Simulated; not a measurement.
# Al in [Ne] 3s2 3p1: an all-electron calculation

Wanted: eigenvalues, radial structure and energy terms of neutral aluminium.

Program: a radial shooting solver on a logarithmic mesh, Libxc functionals. Level of theory: scalar-relativistic Kohn-Sham, BLYP, spin-polarised, spherical densities, finite nucleus; open shells are filled with parallel spins first. These are calculated values, not measurements, unless marked.

## Step 1: What is computed

* element: aluminium (Z = 13)
* charge: 0
* electrons: 13
* configuration: [Ne] 3s2 3p1
* nuclear rms radius: 3.061 fm

Outer shells as boxes (Hund's rule):

Al
```
[Ne] core
3s [↑↓]
3p [↑ ][  ][  ]
```

## Step 2: Self-consistent calculation

Settings of this run:

```text
Z 13
configuration [Ne] 3s2 3p1 4s0 3d0 4p0 4f0
relativity scalar-relativistic
functional b88,lyp
spin polarised
nucleus finite rms 3.061 fm
c 137.035999084
```

**Question.** What will this run give?

As calculated:

```
                        quantity                   value
                    total energy      -242.84051 hartree
exchange-correlation share of it                  7.66 %
                            −T/E                  1.0019
          highest occupied level        3p up, -2.767 eV
    most extended occupied level  3p up, <r> = 3.43 bohr
 radius at density 0.001 e/bohr³               4.55 bohr
    maxima of the radial density                       3
         ionisation energy, NIST         5.986 (exp.) eV
```

What this shows: 3 principal shells are occupied and 3 maxima appear in the radial density. The top level binds by 2.767 eV, 46 % of the NIST ionisation energy of 5.986 eV; the potential of a semilocal functional falls off too fast, so its top eigenvalue is too shallow. Open shells are spherical and high-spin; term and fine-structure splittings are not resolved.

**Sources of the measured values.**

NIST reports: ionisation energy of Al 5.98577 eV.

Run time: the run behind this took 0.19 s of wall time on one thread (processor not recorded).
